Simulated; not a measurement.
# C₉H₂₀O₄: a spread of methods and bases, part 2 of 2

Gaussian basis; the settings change from run to run. Earlier steps stand in the parts before.

## 7. PBE0-DH/x2c-TZVPPall

Set apart from the defaults: high accuracy.

File in.yaml:

```yaml
crystal:
  periodic: [false, false, false]
  atoms:
    - {symbol: C, position_ang: [-3.044257, -1.874514, -0.694221]}
    - {symbol: C, position_ang: [-2.141530, -0.671005, -0.777710]}
    - {symbol: O, position_ang: [-0.882002, -1.037715, -0.230751]}
    - {symbol: C, position_ang: [-0.000105, -0.000011, -0.000133]}
    - {symbol: O, position_ang: [0.155729, 0.692109, -1.185224]}
    - {symbol: C, position_ang: [0.985660, 1.844388, -1.125766]}
    - {symbol: C, position_ang: [1.253761, 2.288429, -2.540431]}
    - {symbol: O, position_ang: [1.181004, -0.545669, 0.463560]}
    - {symbol: C, position_ang: [1.769530, -1.542221, -0.361361]}
    - {symbol: C, position_ang: [3.158316, -1.805922, 0.160255]}
    - {symbol: O, position_ang: [-0.455130, 0.891243, 0.951914]}
    - {symbol: C, position_ang: [-0.614178, 0.369130, 2.264207]}
    - {symbol: C, position_ang: [-1.367287, 1.391732, 3.075040]}
    - {symbol: H, position_ang: [-3.185801, -2.185737, 0.342875]}
    - {symbol: H, position_ang: [-4.022159, -1.639908, -1.120423]}
    - {symbol: H, position_ang: [-2.621118, -2.714534, -1.248883]}
    - {symbol: H, position_ang: [-2.554252, 0.171738, -0.213270]}
    - {symbol: H, position_ang: [-2.009820, -0.347543, -1.814122]}
    - {symbol: H, position_ang: [0.481399, 2.629041, -0.554655]}
    - {symbol: H, position_ang: [1.917579, 1.597782, -0.606289]}
    - {symbol: H, position_ang: [1.770736, 1.508606, -3.103524]}
    - {symbol: H, position_ang: [0.319888, 2.521025, -3.056290]}
    - {symbol: H, position_ang: [1.877812, 3.184833, -2.540089]}
    - {symbol: H, position_ang: [1.797586, -1.189701, -1.397757]}
    - {symbol: H, position_ang: [1.158255, -2.448663, -0.332324]}
    - {symbol: H, position_ang: [3.123846, -2.145512, 1.197482]}
    - {symbol: H, position_ang: [3.770513, -0.902739, 0.116012]}
    - {symbol: H, position_ang: [3.642711, -2.580563, -0.438299]}
    - {symbol: H, position_ang: [-1.161465, -0.578205, 2.217337]}
    - {symbol: H, position_ang: [0.368840, 0.166885, 2.698834]}
    - {symbol: H, position_ang: [-0.822027, 2.337229, 3.107685]}
    - {symbol: H, position_ang: [-2.354052, 1.580324, 2.647023]}
    - {symbol: H, position_ang: [-1.497957, 1.035668, 4.099305]}
basis:
  gaussian: {orbitals: x2c-TZVPPall}
hamiltonian: {xc: {name: PBE0-DH}}
accuracy: high
```

On the command line:

```console
$ dft run in.yaml --threads 11 --pin off --events-out ev --progress --plain --max-ram 174080MiB --backend cuda --devices 0, --max-vram 75GiB
```

Standard output, shortened:

```text
Functional definition: PBE0-DH
  name "PBE0-DH"
  cite "Brémond & Adamo, J. Chem. Phys. 135, 024106 (2011) doi:10.1063/1.3604569"
  cite "Perdew, Burke & Ernzerhof, Phys. Rev. Lett. 77, 3865 (1996) doi:10.1103/PhysRevLett.77.3865"
[...]
12715 factors; integrals over basis functions are off by at most 4.7e-7 eV
[...]
mean field -17833.90256951 eV, -655.3838311761 hartree, gradient 4.5e-8 eV, S^2 0.000000; 0 other end points of the search recorded, 0 dependent functions left out
13 core orbitals not correlated: weight in the atoms' cores, before any rotation towards them, 1.000 or more for the frozen orbitals, at most 0.000 for the correlated occupied ones
reference -17833.90257285 eV, -655.3838312991 hartree; 40, 40 occupied and 630, 630 virtual orbitals, 12715 factors
second order -82.77179730 eV of doubles, -0.00000000 eV of singles
Total energy: -17844.24904752 eV, -655.7640572298 hartree
Relativity: scalar
```

Run time: 19 s. Hardware: 1 × H100 with 11 threads of AMD EPYC 7R13, shared host; peak host memory 16 GiB.

## 8. r2SCANh/def2-SVP

Set apart from the defaults: multiplicity 3, a grid of angular degree 47.

in.yaml, as its differences from that of step 7:

```diff
@@ -37,4 +37,5 @@
 basis:
-  gaussian: {orbitals: x2c-TZVPPall}
-hamiltonian: {xc: {name: PBE0-DH}}
-accuracy: high
+  gaussian: {orbitals: def2-SVP, final_grid: {core_spheres: 20, valence_spheres: 16, degree: 47}}
+magnetization: {spin_polarized: true, initial_magnetization: 2}
+hamiltonian: {xc: {name: r2SCANh}}
+output: {forces: true}
```

Launched as before.

Standard output, shortened:

```text
Functional definition: r2SCANh
  name "r2SCANh"
  cite "Bursch, Neugebauer, Ehlert & Grimme, J. Chem. Phys. 156, 134105 (2022) doi:10.1063/5.0086040"
  cite "Furness, Kaplan, Ning, Perdew & Sun, J. Phys. Chem. Lett. 11, 8208 (2020) doi:10.1021/acs.jpclett.0c02405"
  cite "Furness, Kaplan, Ning, Perdew & Sun, J. Phys. Chem. Lett. 11, 9248 (2020) doi:10.1021/acs.jpclett.0c03077"
  parent r2scan
[...]
2856 factors; integrals over basis functions are off by at most 1.6e-3 eV
[...]
mean field -17815.27831229 eV, -654.6994023472 hartree, gradient 2.2e-6 eV, S^2 2.003375; 20 other end points of the search recorded, 0 dependent functions left out
[...]
reference -17815.27833177 eV, -654.6994030632 hartree; 54, 52 occupied and 228, 230 virtual orbitals, 2856 factors
Total energy: -17815.27833177 eV, -654.6994030632 hartree
[...]
Atom 23 at     1.797586    -1.189701    -1.397757 Å, force    -0.002227     0.708329    -1.395911 eV/Å
Atom 24 at     1.158255    -2.448663    -0.332324 Å, force    -0.682557    -0.530209    -0.021238 eV/Å
Atom 25 at     3.123846    -2.145512     1.197482 Å, force     0.008505    -0.076731     0.327797 eV/Å
Atom 26 at     3.770513    -0.902739     0.116012 Å, force     0.025340     0.725312    -0.252396 eV/Å
Atom 27 at     3.642711    -2.580563    -0.438299 Å, force     0.057363    -0.328200    -0.289011 eV/Å
Atom 28 at    -1.161465    -0.578205     2.217337 Å, force    -0.126526    -0.327924    -0.066051 eV/Å
Atom 29 at     0.368840     0.166885     2.698834 Å, force     0.381875    -0.107668     0.007780 eV/Å
Atom 30 at    -0.822027     2.337229     3.107685 Å, force     0.125646     0.192592    -0.015589 eV/Å
Atom 31 at    -2.354052     1.580324     2.647023 Å, force    -0.218095     0.024317    -0.111692 eV/Å
Atom 32 at    -1.497957     1.035668     4.099305 Å, force    -0.023301    -0.094565     0.224660 eV/Å
Dipole moment:    -0.848420    -0.092922     0.458105 e Å
```

It took 31 s on 1 × H100 with 11 threads of AMD EPYC 7R13, shared host.

Largest force 2.464 eV/Å, dipole 4.65 D, ⟨S²⟩ 2.003.

## 9. revPBE0/6-31G*

This run has coordinates scaled by 0.96, density fitting with def2-universal-jkfit, high accuracy.

File in.yaml:

```yaml
crystal:
  periodic: [false, false, false]
  atoms:
    - {symbol: C, position_ang: [-2.922487, -1.799533, -0.666452]}
    - {symbol: C, position_ang: [-2.055868, -0.644165, -0.746601]}
    - {symbol: O, position_ang: [-0.846722, -0.996206, -0.221521]}
    - {symbol: C, position_ang: [-0.000101, -0.000011, -0.000128]}
    - {symbol: O, position_ang: [0.149499, 0.664425, -1.137815]}
    - {symbol: C, position_ang: [0.946233, 1.770612, -1.080736]}
    - {symbol: C, position_ang: [1.203611, 2.196892, -2.438814]}
    - {symbol: O, position_ang: [1.133764, -0.523842, 0.445018]}
    - {symbol: C, position_ang: [1.698749, -1.480532, -0.346907]}
    - {symbol: C, position_ang: [3.031984, -1.733685, 0.153845]}
    - {symbol: O, position_ang: [-0.436925, 0.855593, 0.913837]}
    - {symbol: C, position_ang: [-0.589610, 0.354365, 2.173639]}
    - {symbol: C, position_ang: [-1.312595, 1.336062, 2.952038]}
    - {symbol: H, position_ang: [-3.058369, -2.098308, 0.329160]}
    - {symbol: H, position_ang: [-3.861272, -1.574312, -1.075606]}
    - {symbol: H, position_ang: [-2.516273, -2.605953, -1.198928]}
    - {symbol: H, position_ang: [-2.452082, 0.164868, -0.204739]}
    - {symbol: H, position_ang: [-1.929427, -0.333641, -1.741557]}
    - {symbol: H, position_ang: [0.462143, 2.523879, -0.532468]}
    - {symbol: H, position_ang: [1.840875, 1.533870, -0.582038]}
    - {symbol: H, position_ang: [1.699906, 1.448262, -2.979383]}
    - {symbol: H, position_ang: [0.307093, 2.420184, -2.934038]}
    - {symbol: H, position_ang: [1.802700, 3.057440, -2.438485]}
    - {symbol: H, position_ang: [1.725683, -1.142113, -1.341847]}
    - {symbol: H, position_ang: [1.111925, -2.350716, -0.319031]}
    - {symbol: H, position_ang: [2.998892, -2.059691, 1.149583]}
    - {symbol: H, position_ang: [3.619692, -0.866630, 0.111372]}
    - {symbol: H, position_ang: [3.497003, -2.477341, -0.420767]}
    - {symbol: H, position_ang: [-1.115006, -0.555077, 2.128644]}
    - {symbol: H, position_ang: [0.354087, 0.160210, 2.590881]}
    - {symbol: H, position_ang: [-0.789146, 2.243740, 2.983378]}
    - {symbol: H, position_ang: [-2.259890, 1.517111, 2.541142]}
    - {symbol: H, position_ang: [-1.438039, 0.994241, 3.935333]}
basis:
  gaussian: {orbitals: "6-31G*", fitting: {mean_field: def2-universal-jkfit}}
hamiltonian: {xc: {name: revPBE0}}
accuracy: high
output: {forces: true}
```

On the command line:

```console
$ dft run in.yaml --threads 11 --pin off --events-out ev --progress --plain --max-ram 174080MiB --backend cpu
```

Standard output, shortened:

```text
Functional definition: revPBE0
  name "revPBE0"
  cite "Zhang & Yang, Phys. Rev. Lett. 80, 890 (1998) doi:10.1103/PhysRevLett.80.890"
  cite "Adamo & Barone, J. Chem. Phys. 110, 6158 (1999) doi:10.1063/1.478522"
  cite "Perdew, Burke & Ernzerhof, Phys. Rev. Lett. 77, 3865 (1996) doi:10.1103/PhysRevLett.77.3865"
[...]
1343 factors; integrals over basis functions are off by at most 5.0e-2 eV
[...]
mean field -17837.40681373 eV, -655.5126097760 hartree, gradient 3.4e-8 eV, S^2 0.000000; 0 other end points of the search recorded, 0 dependent functions left out
[...]
reference -17837.40681744 eV, -655.5126099122 hartree; 53, 53 occupied and 182, 182 virtual orbitals, 1343 factors
Total energy: -17837.40681744 eV, -655.5126099122 hartree
Atom 0 at    -2.922487    -1.799533    -0.666452 Å, force    -0.558616    -0.398130    -0.056456 eV/Å
[...]
Atom 23 at     1.725683    -1.142113    -1.341847 Å, force     0.057749     0.467176    -1.786828 eV/Å
Atom 24 at     1.111925    -2.350716    -0.319031 Å, force    -0.991964    -1.590975    -0.054797 eV/Å
Atom 25 at     2.998892    -2.059691     1.149583 Å, force     0.000387    -0.575975     1.762222 eV/Å
Atom 26 at     3.619692    -0.866630     0.111372 Å, force     1.086089     1.499851    -0.045834 eV/Å
Atom 27 at     3.497003    -2.477341    -0.420767 Å, force     0.911791    -1.313403    -0.958889 eV/Å
Atom 28 at    -1.115006    -0.555077     2.128644 Å, force    -0.872577    -1.628474     0.040672 eV/Å
Atom 29 at     0.354087     0.160210     2.590881 Å, force     1.629840    -0.421024     0.827764 eV/Å
Atom 30 at    -0.789146     2.243740     2.983378 Å, force     0.880667     1.629468     0.084748 eV/Å
Atom 31 at    -2.259890     1.517111     2.541142 Å, force    -1.683334     0.365726    -0.681549 eV/Å
Atom 32 at    -1.438039     0.994241     3.935333 Å, force    -0.273150    -0.517088     1.770210 eV/Å
Dipole moment:    -0.000015     0.000067    -0.000013 e Å
```

Wall time 5.5 s (11 threads of AMD EPYC 7R13, shared host).

Largest force 2.930 eV/Å, dipole 0.00 D.

## 10. PBE/cc-pVTZ

This run has D3(BJ) dispersion.

File in.yaml:

```yaml
crystal:
  periodic: [false, false, false]
  atoms:
    - {symbol: C, position_ang: [-3.044257, -1.874514, -0.694221]}
    - {symbol: C, position_ang: [-2.141530, -0.671005, -0.777710]}
    - {symbol: O, position_ang: [-0.882002, -1.037715, -0.230751]}
    - {symbol: C, position_ang: [-0.000105, -0.000011, -0.000133]}
    - {symbol: O, position_ang: [0.155729, 0.692109, -1.185224]}
    - {symbol: C, position_ang: [0.985660, 1.844388, -1.125766]}
    - {symbol: C, position_ang: [1.253761, 2.288429, -2.540431]}
    - {symbol: O, position_ang: [1.181004, -0.545669, 0.463560]}
    - {symbol: C, position_ang: [1.769530, -1.542221, -0.361361]}
    - {symbol: C, position_ang: [3.158316, -1.805922, 0.160255]}
    - {symbol: O, position_ang: [-0.455130, 0.891243, 0.951914]}
    - {symbol: C, position_ang: [-0.614178, 0.369130, 2.264207]}
    - {symbol: C, position_ang: [-1.367287, 1.391732, 3.075040]}
    - {symbol: H, position_ang: [-3.185801, -2.185737, 0.342875]}
    - {symbol: H, position_ang: [-4.022159, -1.639908, -1.120423]}
    - {symbol: H, position_ang: [-2.621118, -2.714534, -1.248883]}
    - {symbol: H, position_ang: [-2.554252, 0.171738, -0.213270]}
    - {symbol: H, position_ang: [-2.009820, -0.347543, -1.814122]}
    - {symbol: H, position_ang: [0.481399, 2.629041, -0.554655]}
    - {symbol: H, position_ang: [1.917579, 1.597782, -0.606289]}
    - {symbol: H, position_ang: [1.770736, 1.508606, -3.103524]}
    - {symbol: H, position_ang: [0.319888, 2.521025, -3.056290]}
    - {symbol: H, position_ang: [1.877812, 3.184833, -2.540089]}
    - {symbol: H, position_ang: [1.797586, -1.189701, -1.397757]}
    - {symbol: H, position_ang: [1.158255, -2.448663, -0.332324]}
    - {symbol: H, position_ang: [3.123846, -2.145512, 1.197482]}
    - {symbol: H, position_ang: [3.770513, -0.902739, 0.116012]}
    - {symbol: H, position_ang: [3.642711, -2.580563, -0.438299]}
    - {symbol: H, position_ang: [-1.161465, -0.578205, 2.217337]}
    - {symbol: H, position_ang: [0.368840, 0.166885, 2.698834]}
    - {symbol: H, position_ang: [-0.822027, 2.337229, 3.107685]}
    - {symbol: H, position_ang: [-2.354052, 1.580324, 2.647023]}
    - {symbol: H, position_ang: [-1.497957, 1.035668, 4.099305]}
basis:
  gaussian: {orbitals: cc-pVTZ}
hamiltonian: {xc: {name: PBE}, dispersion: d3bj}
output: {forces: true}
```

On the command line:

```console
$ dft run in.yaml --threads 11 --pin off --events-out ev --progress --plain --max-ram 174080MiB --backend cuda --devices 0, --max-vram 75GiB
```

Standard output, shortened:

```text
Functional definition: PBE
  name "PBE"
  cite "Perdew, Burke & Ernzerhof, Phys. Rev. Lett. 77, 3865 (1996) doi:10.1103/PhysRevLett.77.3865"
  parent pbe
[...]
3344 factors; their error is unknown
[...]
mean field -17831.93382291 eV, -655.3114810729 hartree, gradient 2.0e-5 eV, S^2 0.000000; 0 other end points of the search recorded, 0 dependent functions left out
[...]
reference -17831.93389613 eV, -655.3114837638 hartree; 53, 53 occupied and 617, 617 virtual orbitals, 3344 factors
Total energy: -17832.71733159 eV, -655.3402744861 hartree
Atom 0 at    -3.044257    -1.874514    -0.694221 Å, force    -0.042745    -0.025126    -0.006895 eV/Å
Atom 1 at    -2.141530    -0.671005    -0.777710 Å, force    -0.265376     0.062866    -0.120270 eV/Å
Atom 2 at    -0.882002    -1.037715    -0.230751 Å, force     0.003381    -0.730603     0.061122 eV/Å
[...]
Atom 23 at     1.797586    -1.189701    -1.397757 Å, force     0.003380     0.065884    -0.235686 eV/Å
Atom 24 at     1.158255    -2.448663    -0.332324 Å, force    -0.129806    -0.209887    -0.010187 eV/Å
Atom 25 at     3.123846    -2.145512     1.197482 Å, force     0.001928    -0.066408     0.202653 eV/Å
Atom 26 at     3.770513    -0.902739     0.116012 Å, force     0.125111     0.172622    -0.005540 eV/Å
Atom 27 at     3.642711    -2.580563    -0.438299 Å, force     0.101893    -0.149740    -0.108903 eV/Å
Atom 28 at    -1.161465    -0.578205     2.217337 Å, force    -0.114287    -0.216593    -0.000391 eV/Å
Atom 29 at     0.368840     0.166885     2.698834 Å, force     0.213385    -0.057886     0.110396 eV/Å
Atom 30 at    -0.822027     2.337229     3.107685 Å, force     0.099977     0.188266     0.010872 eV/Å
Atom 31 at    -2.354052     1.580324     2.647023 Å, force    -0.194073     0.041967    -0.078356 eV/Å
Atom 32 at    -1.497957     1.035668     4.099305 Å, force    -0.029386    -0.059432     0.200622 eV/Å
Dipole moment:    -0.000017     0.000069    -0.000014 e Å
```

Run time: 3.2 s. Hardware: 1 × H100 with 11 threads of AMD EPYC 7R13, shared host.

Largest force 0.733 eV/Å, dipole 0.00 D.

## 11. All runs side by side

| level | charge | multiplicity | geometry | functions | energy (eV) | time |
| --- | --- | --- | --- | --- | --- | --- |
| PBE-QIDH/cc-pVTZ-DK | 0 | 1 | relaxed | 670 | -17840.797 | 12 s |
| PBE-QIDH/aug-cc-pVTZ | 0 | 1 | relaxed | 1058 | -17832.142 | 88 s |
| SVWN5/x2c-TZVPPall | -1 | 2 | scaled | 683 | -17703.174 | 8.5 s |
| B3LYP5/6-31G* | 0 | 1 | scaled | 235 | -17828.812 | 15 s |
| CAM-B3LYP/cc-pVTZ-DK | -1 | 2 | relaxed | 670 | -17853.842 | 12 s |
| PBE0-DH/x2c-TZVPPall | 0 | 1 | relaxed | 683 | -17844.249 | 19 s |
| r2SCANh/def2-SVP | 0 | 3 | relaxed | 282 | -17815.278 | 31 s |
| revPBE0/6-31G* | 0 | 1 | scaled | 235 | -17837.407 | 5.5 s |
| PBE/cc-pVTZ | 0 | 1 | relaxed | 670 | -17832.717 | 3.2 s |

## 12. What came out

This closing draws on all 2 parts.

| quantity | value |
| --- | --- |
| runs | 9 |
| quickest | PBE/cc-pVTZ, 3.2 s |
| slowest | PBE-QIDH/aug-cc-pVTZ, 88 s |
| spread of total energies, same state and geometry | 12.1 eV |
| dipole, same state and geometry | 0.00 to 0.00 D |

Run time spans a factor of 27, from PBE/cc-pVTZ to PBE-QIDH/aug-cc-pVTZ. The jobs differ in tasks and options as well as level. The totals spread over 12 eV; they can't be compared across methods or bases. At the PBE0-D4/def2-TZVP geometry and in the same state, runs without warnings or point charges leave forces up to 0.73 eV/Å (PBE/cc-pVTZ), against 6.7 eV/Å where the atoms were moved.
